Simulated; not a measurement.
# Sr: biaxial against axial strain

Aim: for Sr, strain the cell in the xy plane and along z independently.

Method: DFT PBEsol, scalar-relativistic, plane waves, PAW.

1 further run of the same task is left out (it didn't finish).

### 1 The structure to begin with

Symmetry: P6/mmm, No. 191, hexagonal system. Conventional cell: a = 10.988 Å, b = 10.988 Å, c = 4.421 Å, α = 90.00°, β = 90.00°, γ = 120.00°. Sr (site symmetry 6/mmm) has 2 Sr at 4.42 Å as nearest neighbours.

As a file:

```
Sr
1.0
    10.98763    0.00000    0.00000
    -5.49381    9.51557    0.00000
     0.00000    0.00000    4.42111
Sr
1
Direct
  0.00000 0.00000 0.00000
```

Source of the structure: the Materials Project (structure only).

### 2 Quick check of gap, pressure and forces

input.yaml

```yaml
crystal:
  lattice:
    - [10.9876299658, 0.0, 0.0]
    - [-5.4938149829, 9.5155666777, 0.0]
    - [0.0, 0.0, 4.42111191]
  atoms:
    - { symbol: Sr, position: [0.0, 0.0, 0.0] }
basis:
  ecutwfc: 420
kpoints:
  mp_grid: { grid: [3, 3, 4] }
hamiltonian:
  xc: pbesol
scf:
  occupations: { method: gaussian, width: 0.1 }
output:
  forces: true
  stress: true
  eigenvalues: true
```

Started as:

```bash
dft run input.yaml --threads 1 --pin off --max-ram 1228MiB --backend cpu --events-out ev --progress --plain --runs-dir out
```

Standard output, shortened:

```text
[...]
SCF converged after 6 iterations
Free energy (F): -3490.603181 eV
[...]
E sigma→0 (E₀):  -3490.602126 eV
Entropy (-TS):   -0.002110 eV (-2.110 meV/atom)
Fermi energy:    -1.104817 eV
[...]
--- Forces (eV/Å), atoms counted from 1 ---
  atom   1  Sr    -0.00000000     0.00000000     0.00000000
[...]
--- Stress (GPa, compression-positive) ---
       -0.000856      -0.000000       0.000000
       -0.000000      -0.000856       0.000000
        0.000000       0.000000       0.156019
  P = ⅓ Tr σ = 0.0514 GPa (0.514 kbar)
--- Band table (eV; the first three rows and the last of 9) ---
  k-point 0: bands = ["-39.3882", "-21.3656", "-21.3656", "-21.2522", "-3.3265", "-0.6977", "-0.6434", "-0.6434", "-0.2709"]
[...]
```

Wall time 1.2 s (1 thread of an x86-64 CPU, shared host); peak memory 0.49 GiB.

No relaxation comes first: the listed cell is the starting point.

### 3 Zero of the scan

Changes to input.yaml since step 2:

```diff
@@ -10,3 +10,3 @@
 kpoints:
-  mp_grid: { grid: [3, 3, 4] }
+  mp_grid: { grid: [6, 6, 8] }
 hamiltonian:
@@ -14,3 +14,3 @@
 scf:
-  occupations: { method: gaussian, width: 0.1 }
+  occupations: { method: gaussian, width: 0.03 }
 output:
```

Started as:

```bash
dft run input.yaml --threads 1 --pin off --max-ram 1228MiB --backend cpu --events-out ev --progress --plain --runs-dir out
```

Standard output:

```text
Warning: RAYON_NUM_THREADS=1 ignored (pool sized by the plan → 1); use --threads N
Engine: dft, x86_64-unknown-linux-gnu
Pseudopotentials: kind: paw
Pseudopotential: Sr, paw, valence charge 10, recommended cutoff 420 eV (normal), Sr.paw
Functional definition: PBEsol
  exchange = pbesol_x
  correlation = pbesol_c
Crystal: 1 atoms, lattice volume = 462.243 Å³
Basis set: ecut = 420 eV, 9087 PW (Γ), exchange–correlation on 150×150×60 points (8 copies of the dense FFT grid, shifted against one another)
Bands: 9, of which v1, the nominal top of the filled ones, is band 5 counted from 1 (4 counted from 0)
Symmetry: 24 space group operations
Space group: P6/mmm (ITA 191), of the structure as read, at distance tolerance 7.7e-5 Å
k-points: 35 of 288
Non-local potential: Sr, projectors of the file, l = 0: 3, l = 1: 2, l = 2: 2
PAW form: soft (Blöchl's): semilocal exchange-correlation on the pseudo side does not see the compensation charge
PAW frozen core: Sr, regenerated for the run's functional, and the local potential with it (the file was generated under x = pbe(κ = 0.804, μ = 0.2195149727645171), c = pbe(β = 0.06672455060314922))
PAW one-centre angular grid: Sr, 110 points (default); XC on 64 Gauss nodes
Initial density: superposition of atomic densities (neutral atoms: chi_scale 0, normalization atom), corrected by the library's trained network
Initial wavefunctions: pseudopotential atomic-orbital guess
Functional: x = pbesol(κ = 0.804, μ = 0.12345679012345678), c = pbesol(β = 0.046)
SCF iter   1: F=—  HF=-3490.669736 eV  |F-HF|=—  |Δ(HF+E_count)|=         —  Δρ=6.89e-4  dr2=2.80e-3  ethr=1.77e-3  ⟨swp⟩=9.1  Hψ=3329  notcnv=0
preconditioner: auto → Resta (q_TF=auto, 1.440 Å⁻¹)  ε∞=2.5  [insulator: Δε(μ)=0.303 eV  Ē_g=1.997 eV  σ=0.030 eV  W_gap=1.00  n_scr=20 (ndim 8)  ℏωp=2.4 eV  f_vac=0.624  D(μ)=0.00/eV (n_scr^D=0)  ε∞_Penn≈2.5  vacuum switching on, ρ_ref=2.9e-4 e/Å³]
SCF iter   2: F=—  HF=-3490.672034 eV  |F-HF|=—  |Δ(HF+E_count)|=   2.30e-3  Δρ=2.74e-4  dr2=6.86e-4  ethr=2.80e-5  ⟨swp⟩=2.3  Hψ=822  notcnv=0
SCF iter   3: F=—  HF=-3490.672262 eV  |F-HF|=—  |Δ(HF+E_count)|=   2.28e-4  Δρ=1.43e-4  dr2=2.07e-4  ethr=6.86e-6  ⟨swp⟩=1.5  Hψ=332  notcnv=0
SCF iter   4: F=—  HF=-3490.672463 eV  |F-HF|=—  |Δ(HF+E_count)|=   2.01e-4  Δρ=3.32e-5  dr2=1.48e-5  ethr=2.07e-6  ⟨swp⟩=2.1  Hψ=422  notcnv=0
SCF iter   5: F=—  HF=-3490.672500 eV  |F-HF|=—  |Δ(HF+E_count)|=   3.76e-5  Δρ=1.60e-5  dr2=3.67e-6  ethr=1.48e-7  ⟨swp⟩=2.0  Hψ=350  notcnv=0
SCF iter   6: F=—  HF=-3490.672500 eV  |F-HF|=—  |Δ(HF+E_count)|=   2.24e-7  Δρ=5.02e-6  dr2=3.78e-7  ethr=3.67e-8  ⟨swp⟩=1.8  Hψ=343  notcnv=0
SCF iter   7: F=-3490.672500 eV  HF=-3490.672500 eV  |F-HF|=3.19e-8  |Δ(HF+E_count)|=   6.24e-8  Δρ=2.19e-6  dr2=7.49e-8  ethr=1.00e-9  ⟨swp⟩=7.1  Hψ=1772  notcnv=0
SCF 1 converged in 7 iterations: F = -3490.672500 eV  dr2 = 7.49e-8
SCF converged after 7 iterations
Free energy (F): -3490.672500 eV
Harris-Foulkes:  -3490.672500 eV  (|F-HF|=3.19e-8)
Internal energy: -3490.672500 eV  (E = F + TS)
E sigma→0 (E₀):  -3490.672500 eV
Fermi energy:    -1.097904 eV
--- Per-component energies (eV) ---
  E_band       = -212.257909
  E_kinetic    = 237.139372
  E_local      = -1396.495763  (includes V_loc(G=0)·N_el)
  E_nonlocal   = 205.973997
  E_hartree    = 469.019751
  E_xc         = -166.735740
  E_vxc        = -154.961909  (∫ρ·V_xc dr)
  E_paw        = -2644.746570  (= ΣΔE_a)
  E_vpaw       = -41.958674  (= ΣTr[D̂ρ^β])
  E_aug_tail   = -0.000001  (compensation charges beyond the density's cutoff)
  E_ewald      = -194.961892
  E_core_change = 0.134347  (= ΣΔE_core)
  E_smearing   = -0.000000  (= −TS)
  E_closure    = 0.000000  (closes the sum)
  Σ components = -3490.672500   (vs F -3490.672500, Δ=0.00e0)
--- Forces (eV/Å), atoms counted from 1 ---
  atom   1  Sr    -0.00000000    -0.00000000     0.00000000
  max |Σ_I F_I| component: 4.11e-33 eV/Å
--- Stress (GPa, compression-positive) ---
       -0.000835      -0.000000       0.000000
       -0.000000      -0.000835       0.000000
        0.000000       0.000000       0.057841
  P = ⅓ Tr σ = 0.0187 GPa (0.187 kbar)
--- Band table (eV; the first three rows and the last of 35) ---
  k-point 0: bands = ["-39.4492", "-21.4311", "-21.4311", "-21.2884", "-3.3105", "-0.6823", "-0.6492", "-0.6492", "-0.2902"]
  k-point 1: bands = ["-39.4488", "-21.4302", "-21.4302", "-21.2981", "-3.1417", "-0.6419", "-0.6419", "-0.5823", "-0.2245"]
  k-point 2: bands = ["-39.4479", "-21.4281", "-21.4281", "-21.3214", "-2.6619", "-0.6566", "-0.6566", "-0.3698", "-0.0514"]
  k-point 34: bands = ["-39.4466", "-21.4251", "-21.4251", "-21.3541", "-1.2562", "-0.9307", "-0.7582", "-0.7582", "0.2463"]
```

Run time: 2.8 s. Hardware: 1 thread of an x86-64 CPU, shared host; peak memory 0.62 GiB.

Reference values: F = -3490.6725 eV; pressure 0.02 GPa; largest force 0.000 eV/Å; gap on the mesh 0.31 eV.

### 4 Changed: eigensolver.kind davidson

Changes to input.yaml since step 3:

```diff
@@ -15,5 +15,6 @@
   occupations: { method: gaussian, width: 0.03 }
+  eigensolver: { kind: davidson }
 output:
   forces: true
+  eigenvalues: true
   stress: true
-  eigenvalues: true
```

Started as:

```bash
dft run input.yaml --threads 1 --pin off --max-ram 1228MiB --backend cpu --events-out ev --progress --plain --runs-dir out
```

Standard output, shortened:

```text
Warning: RAYON_NUM_THREADS=1 ignored (pool sized by the plan → 1); use --threads N
[...]
[... 3 set-up lines as earlier in the session ...]
[...]
Crystal: 1 atoms, lattice volume = 462.243 Å³
Basis set: ecut = 420 eV, 9087 PW (Γ), exchange–correlation on 150×150×60 points (8 copies of the dense FFT grid, shifted against one another)
[...]
E sigma→0 (E₀):  -3490.672500 eV
Fermi energy:    -1.098178 eV
[...]
--- Forces (eV/Å), atoms counted from 1 ---
  atom   1  Sr     0.00000000     0.00000000     0.00000000
[...]
--- Stress (GPa, compression-positive) ---
       -0.000850      -0.000000       0.000000
       -0.000000      -0.000850       0.000000
        0.000000       0.000000       0.057815
  P = ⅓ Tr σ = 0.0187 GPa (0.187 kbar)
--- Band table (eV; the first three rows and the last of 35) ---
  k-point 0: bands = ["-39.4498", "-21.4316", "-21.4316", "-21.2890", "-3.3108", "-0.6826", "-0.6494", "-0.6494"]
[...]
```

Wall time 3.7 s (1 thread of an x86-64 CPU, shared host); peak memory 0.59 GiB.

| run | ending | energy change | pressure (GPa) | gap (eV) | force (eV/Å) | cycles | time |
| --- | --- | --- | --- | --- | --- | --- | --- |
| step 3 | converged | 0 | 0.0 | 0.31 | 0.00 | 7 | 2.8 s |
| variant | converged | 0.0 meV/atom | 0.0 | 0.31 | 0.00 | 6 | 3.7 s |

With the changed solver the energy agrees within 0.5 meV/atom. Cost: 6 SCF cycles against 7.

### 5 Next: biaxial against axial strain

The cell is strained by p along both x and y and by q along z, with fractional coordinates fixed.

### 6 Point p = -0.080, q = -0.080

Changes to input.yaml since step 3:

```diff
@@ -2,5 +2,5 @@
   lattice:
-    - [10.9876299658, 0.0, 0.0]
-    - [-5.4938149829, 9.5155666777, 0.0]
-    - [0.0, 0.0, 4.42111191]
+    - [10.1086195685, 0.0, 0.0]
+    - [-5.0543097843, 8.7543213435, 0.0]
+    - [0.0, 0.0, 4.0674229572]
   atoms:
```

Started as:

```bash
dft run input.yaml --threads 1 --pin off --max-ram 1228MiB --backend cpu --events-out ev --progress --plain --runs-dir out
```

Standard output, shortened:

```text
Warning: RAYON_NUM_THREADS=1 ignored (pool sized by the plan → 1); use --threads N
[...]
[... 3 set-up lines as earlier in the session ...]
[...]
Crystal: 1 atoms, lattice volume = 359.943 Å³
Basis set: ecut = 420 eV, 7033 PW (Γ), exchange–correlation on 144×144×60 points (8 copies of the dense FFT grid, shifted against one another)
[...]
Fermi energy:    -0.667220 eV
[...]
--- Forces (eV/Å), atoms counted from 1 ---
  atom   1  Sr     0.00000000     0.00000000     0.00000000
[...]
--- Stress (GPa, compression-positive) ---
       -0.009028       0.000000       0.000000
        0.000000      -0.009028       0.000000
        0.000000       0.000000       0.552942
  P = ⅓ Tr σ = 0.1783 GPa (1.783 kbar)
--- Band table (eV; the first three rows and the last of 35) ---
  k-point 0: bands = ["-39.0264", "-21.0272", "-21.0272", "-20.8228", "-3.2115", "-0.5493", "-0.3947", "-0.3947", "-0.0581"]
[...]
```

Run time: 2.7 s. Hardware: 1 thread of an x86-64 CPU, shared host; peak memory 0.59 GiB.

### 7 Variant: starting moments, spin_polarized true

Changes to input.yaml since step 6:

```diff
@@ -6,3 +6,3 @@
   atoms:
-    - { symbol: Sr, position: [0.0, 0.0, 0.0] }
+    - { symbol: Sr, position: [0.0, 0.0, 0.0], spin: -2.0 }
 basis:
@@ -17,3 +17,5 @@
   forces: true
+  eigenvalues: true
   stress: true
-  eigenvalues: true
+magnetization:
+  spin_polarized: true
```

Started as:

```bash
dft run input.yaml --threads 1 --pin off --max-ram 1228MiB --backend cpu --events-out ev --progress --plain --runs-dir out
```

Standard output, shortened:

```text
Warning: RAYON_NUM_THREADS=1 ignored (pool sized by the plan → 1); use --threads N
[...]
[... 3 set-up lines as earlier in the session ...]
[...]
Crystal: 1 atoms, lattice volume = 359.943 Å³
Basis set: ecut = 420 eV, 7033 PW (Γ), exchange–correlation on 144×144×60 points (8 copies of the dense FFT grid, shifted against one another)
[...]
Fermi energy:    -0.737020 eV
[...]
--- Forces (eV/Å), atoms counted from 1 ---
  atom   1  Sr    -0.00000000     0.00000000     0.00000000
[...]
--- Stress (GPa, compression-positive) ---
       -0.016744       0.000000       0.000000
        0.000000      -0.016744       0.000000
        0.000000       0.000000       0.419310
  P = ⅓ Tr σ = 0.1286 GPa (1.286 kbar)
--- Band table (eV; the first three rows and the last of 70) ---
  k-point 0 ↑: bands = ["-39.1060", "-21.0995", "-21.0995", "-20.8926", "-3.2151", "-0.5484", "-0.3169", "-0.3169", "-0.0002", "-0.0002"]
[...]
```

Wall time 8.3 s (1 thread of an x86-64 CPU, shared host); peak memory 0.72 GiB.

| run | ending | energy change | pressure (GPa) | gap (eV) | abs. moment (μB) | force (eV/Å) | cycles | time |
| --- | --- | --- | --- | --- | --- | --- | --- | --- |
| step 6 | converged | 0 | 0.2 | 0.00 | 0.00 | 0.00 | 9 | 2.7 s |
| variant | converged | -8.8 meV/atom | 0.1 | 0.00 | 0.30 | 0.00 | 17 | 8.3 s |

Changing the spin polarisation moves the energy by -8.8 meV/atom, and the absolute moment goes from 0.00 to 0.30 μB. The runs ended in different states; this one is the lower. Cost: 17 SCF cycles against 9, 8.3 s against 2.7 s.

### 8 p = -0.080, q = 0.000

Changes to input.yaml since step 6:

```diff
@@ -4,3 +4,3 @@
     - [-5.0543097843, 8.7543213435, 0.0]
-    - [0.0, 0.0, 4.0674229572]
+    - [0.0, 0.0, 4.42111191]
   atoms:
@@ -19 +19,5 @@
   eigenvalues: true
+  write_density: true
+  write_potential: true
+  elf: true
+  volumetric_format: npy
```

Started as:

```bash
dft run input.yaml --threads 1 --pin off --max-ram 1228MiB --backend cpu --events-out ev --progress --plain --runs-dir out
```

Standard output, shortened:

```text
[...]
WARN: The input density's exchange-correlation potential varies sharply where the density is thin. Do not read a vacuum level from v_tot or v_xc, or from such a field of the output density. On a cell that repeats whose density bears no net charge and no dipole along the vacuum's axis use [...]
SCF converged after 8 iterations
Free energy (F): -3490.673162 eV
[...]
E sigma→0 (E₀):  -3490.673162 eV
Fermi energy:    -0.902650 eV
[...]
--- Forces (eV/Å), atoms counted from 1 ---
  atom   1  Sr     0.00000000     0.00000000     0.00000000
[...]
--- Stress (GPa, compression-positive) ---
       -0.002461      -0.000000       0.000000
       -0.000000      -0.002461       0.000000
        0.000000       0.000000       0.068529
  P = ⅓ Tr σ = 0.0212 GPa (0.212 kbar)
--- Band table (eV; the first three rows and the last of 35) ---
  k-point 0: bands = ["-39.2535", "-21.2353", "-21.2353", "-21.0927", "-3.1223", "-0.5162", "-0.3905", "-0.3905", "-0.1001"]
[...]
```

It took 3.7 s on 1 thread of an x86-64 CPU, shared host; peak memory 0.59 GiB.

Density in a lattice plane of the grid's cell (edges 10.11 and 4.42 Å, at 0.000 of the third edge), which holds Sr.

Values in e/Å³, 6 rows by 12 columns:
```
1.65 0.32 0.03 0.01 0.00 0.00 0.00 0.00 0.00 0.01 0.03 0.32
0.09 0.05 0.02 0.01 0.00 0.00 0.00 0.00 0.00 0.01 0.02 0.05
0.06 0.04 0.02 0.00 0.00 0.00 0.00 0.00 0.00 0.00 0.02 0.04
0.09 0.05 0.02 0.01 0.00 0.00 0.00 0.00 0.00 0.01 0.02 0.05
1.65 0.32 0.03 0.01 0.00 0.00 0.00 0.00 0.00 0.01 0.03 0.32
1.14 1.16 0.04 0.01 0.00 0.00 0.00 0.00 0.00 0.01 0.04 1.16
```
Columns run along the first of these edges and rows up along the second, over one cell in 12 and 6 even steps from the bottom left corner. Atoms in the plane (fractional): Sr at (0.00, 0.00).

ELF in the same plane.

Values, 6 rows by 12 columns:
```
0.86 0.50 0.20 0.67 0.31 0.01 0.00 0.01 0.31 0.67 0.20 0.50
0.14 0.20 0.52 0.32 0.06 0.00 0.00 0.00 0.06 0.32 0.52 0.20
0.86 0.85 0.62 0.17 0.02 0.00 0.00 0.00 0.02 0.17 0.62 0.85
0.14 0.20 0.52 0.32 0.06 0.00 0.00 0.00 0.06 0.32 0.52 0.20
0.86 0.50 0.20 0.67 0.31 0.01 0.00 0.01 0.31 0.67 0.20 0.50
0.00 0.84 0.13 0.80 0.56 0.02 0.00 0.02 0.56 0.80 0.13 0.84
```
Columns run along the first of these edges and rows up along the second, over one cell in 12 and 6 even steps from the bottom left corner. Atoms in the plane (fractional): Sr at (0.00, 0.00).

Both are smooth fields of the valence electrons: close to the nuclei they are not physical.

The highest ELF values outside the cores: 0.86 between the atoms, 2.2 Å from Sr.

### 9 Variant: lower_state_search standard, accuracy medium, ecutwfc left out

input.yaml

```yaml
crystal:
  lattice:
    - [10.1086195685, 0.0, 0.0]
    - [-5.0543097843, 8.7543213435, 0.0]
    - [0.0, 0.0, 4.42111191]
  atoms:
    - { symbol: Sr, position: [0.0, 0.0, 0.0] }
kpoints:
  mp_grid: { grid: [6, 6, 8] }
hamiltonian:
  xc: pbesol
scf:
  occupations: { method: gaussian, width: 0.03 }
  lower_state_search: standard
output:
  forces: true
  eigenvalues: true
  stress: true
accuracy: medium
```

Started as:

```bash
dft run input.yaml --threads 1 --pin off --max-ram 1228MiB --backend cpu --events-out ev --progress --plain --runs-dir out
```

Standard output, shortened:

```text
Warning: RAYON_NUM_THREADS=1 ignored (pool sized by the plan → 1); use --threads N
[...]
[... 3 set-up lines as earlier in the session ...]
[...]
Crystal: 1 atoms, lattice volume = 391.242 Å³
Basis set: ecut = 420 eV, 7659 PW (Γ), exchange–correlation on 144×144×60 points (8 copies of the dense FFT grid, shifted against one another)
[...]
Fermi energy:    -0.902650 eV
[...]
--- Forces (eV/Å), atoms counted from 1 ---
  atom   1  Sr     0.00000000     0.00000000     0.00000000
[...]
--- Stress (GPa, compression-positive) ---
       -0.002461      -0.000000       0.000000
       -0.000000      -0.002461       0.000000
        0.000000       0.000000       0.068530
  P = ⅓ Tr σ = 0.0212 GPa (0.212 kbar)
--- Band table (eV; the first three rows and the last of 35) ---
  k-point 0: bands = ["-39.2535", "-21.2353", "-21.2353", "-21.0927", "-3.1223", "-0.5162", "-0.3905", "-0.3905", "-0.1001"]
[...]
```

It took 3 s on 1 thread of an x86-64 CPU, shared host; peak memory 0.59 GiB.

| run | ending | energy change | pressure (GPa) | gap (eV) | force (eV/Å) | cycles | time |
| --- | --- | --- | --- | --- | --- | --- | --- |
| step 8 | converged | 0 | 0.0 | 0.30 | 0.00 | 8 | 3.7 s |
| variant | converged | 0.0 meV/atom | 0.0 | 0.30 | 0.00 | 8 | 3 s |

The changed input (search for lower states) leaves the energy the same to the digits printed.

### 10 Point p = -0.080, q = 0.080

Changes to input.yaml since step 8:

```diff
@@ -4,3 +4,3 @@
     - [-5.0543097843, 8.7543213435, 0.0]
-    - [0.0, 0.0, 4.42111191]
+    - [0.0, 0.0, 4.7748008628]
   atoms:
```

Started as:

```bash
dft run input.yaml --threads 1 --pin off --max-ram 1228MiB --backend cpu --events-out ev --progress --plain --runs-dir out
```

Standard output, shortened:

```text
[...]
WARN: The input density's exchange-correlation potential varies sharply where the density is thin. Do not read a vacuum level from v_tot or v_xc, or from such a field of the output density. On a cell that repeats whose density bears no net charge and no dipole along the vacuum's axis use [...]
SCF converged after 6 iterations
Free energy (F): -3490.656344 eV
[...]
E sigma→0 (E₀):  -3490.656344 eV
Fermi energy:    -1.161457 eV
[...]
--- Forces (eV/Å), atoms counted from 1 ---
  atom   1  Sr     0.00000000     0.00000000     0.00000000
[...]
--- Stress (GPa, compression-positive) ---
       -0.002404       0.000000       0.000000
        0.000000      -0.002404       0.000000
        0.000000       0.000000      -0.197462
  P = ⅓ Tr σ = -0.0674 GPa (-0.674 kbar)
--- Band table (eV; the first three rows and the last of 35) ---
  k-point 0: bands = ["-39.4889", "-21.4554", "-21.4554", "-21.3517", "-3.0648", "-0.5354", "-0.4024", "-0.4024", "-0.1798"]
[...]
```

Wall time 3.7 s (1 thread of an x86-64 CPU, shared host); peak memory 0.6 GiB.

Density in a lattice plane of the grid's cell (edges 10.11 and 4.77 Å, at 0.000 of the third edge), which holds Sr.

Ten even steps from '0' (0.00 e/Å³) to '9' (2.66 e/Å³):
```
972000000000000000000027
210000000000000000000001
000000000000000000000000
000000000000000000000000
000000000000000000000000
000000000000000000000000
000000000000000000000000
210000000000000000000001
972000000000000000000027
494000000000000000000049
```
Columns run along the first of these edges and rows up along the second, over one cell in 24 and 10 even steps from the bottom left corner. Atoms in the plane (fractional): Sr at (0.00, 0.00).

ELF in the same plane.

Values, 6 rows by 12 columns:
```
0.86 0.43 0.23 0.78 0.44 0.02 0.00 0.02 0.44 0.78 0.23 0.43
0.14 0.25 0.58 0.36 0.07 0.00 0.00 0.00 0.07 0.36 0.58 0.25
0.88 0.83 0.54 0.15 0.02 0.00 0.00 0.00 0.02 0.15 0.54 0.83
0.14 0.25 0.58 0.36 0.07 0.00 0.00 0.00 0.07 0.36 0.58 0.25
0.86 0.43 0.23 0.78 0.44 0.02 0.00 0.02 0.44 0.78 0.23 0.43
0.00 0.84 0.14 0.86 0.73 0.03 0.00 0.03 0.73 0.86 0.14 0.84
```
Columns run along the first of these edges and rows up along the second, over one cell in 12 and 6 even steps from the bottom left corner. Atoms in the plane (fractional): Sr at (0.00, 0.00).

Both are smooth fields of the valence electrons: close to the nuclei they are not physical.

The highest ELF values outside the cores: 0.88 between the atoms, 2.4 Å from Sr.

### 11 Changed: mp_grid.grid [5, 5, 6], scf.algorithm density_mixing

input.yaml

```yaml
crystal:
  lattice:
    - [10.1086195685, 0.0, 0.0]
    - [-5.0543097843, 8.7543213435, 0.0]
    - [0.0, 0.0, 4.7748008628]
  atoms:
    - { symbol: Sr, position: [0.0, 0.0, 0.0] }
basis:
  ecutwfc: 420
kpoints:
  mp_grid: { grid: [5, 5, 6] }
hamiltonian:
  xc: pbesol
scf:
  occupations: { method: gaussian, width: 0.03 }
  algorithm: density_mixing
output:
  forces: true
  eigenvalues: true
  stress: true
```

Started as:

```bash
dft run input.yaml --threads 1 --pin off --max-ram 1228MiB --backend cpu --events-out ev --progress --plain --runs-dir out
```

Standard output, shortened:

```text
Warning: RAYON_NUM_THREADS=1 ignored (pool sized by the plan → 1); use --threads N
[...]
[... 3 set-up lines as earlier in the session ...]
[...]
Crystal: 1 atoms, lattice volume = 422.542 Å³
Basis set: ecut = 420 eV, 8259 PW (Γ), exchange–correlation on 144×144×64 points (8 copies of the dense FFT grid, shifted against one another)
[...]
Fermi energy:    -1.162569 eV
[...]
--- Forces (eV/Å), atoms counted from 1 ---
  atom   1  Sr     0.00000000    -0.00000000     0.00000000
[...]
--- Stress (GPa, compression-positive) ---
       -0.002416       0.000000       0.000000
        0.000000      -0.002416       0.000000
        0.000000       0.000000      -0.168756
  P = ⅓ Tr σ = -0.0579 GPa (-0.579 kbar)
--- Band table (eV; the first three rows and the last of 20) ---
  k-point 0: bands = ["-39.4733", "-21.4389", "-21.4389", "-21.3415", "-3.0676", "-0.5377", "-0.4009", "-0.4009", "-0.1741"]
[...]
```

Wall time 1.7 s (1 thread of an x86-64 CPU, shared host); peak memory 0.54 GiB.

| run | ending | energy change | pressure (GPa) | gap (eV) | force (eV/Å) | cycles | time |
| --- | --- | --- | --- | --- | --- | --- | --- |
| step 10 | converged | 0 | -0.1 | 0.46 | 0.00 | 6 | 3.7 s |
| variant | converged | +9.2 meV/atom | -0.1 | 0.46 | 0.00 | 6 | 1.7 s |

Changing the k-point mesh and solver moves the energy by +9.2 meV/atom. The energy is not variational in the mesh, so the sign tells nothing. Of the settings changed, the mesh is the one that moves energies this far. The variant is not converged in its settings.

[end of part 1 of 2]
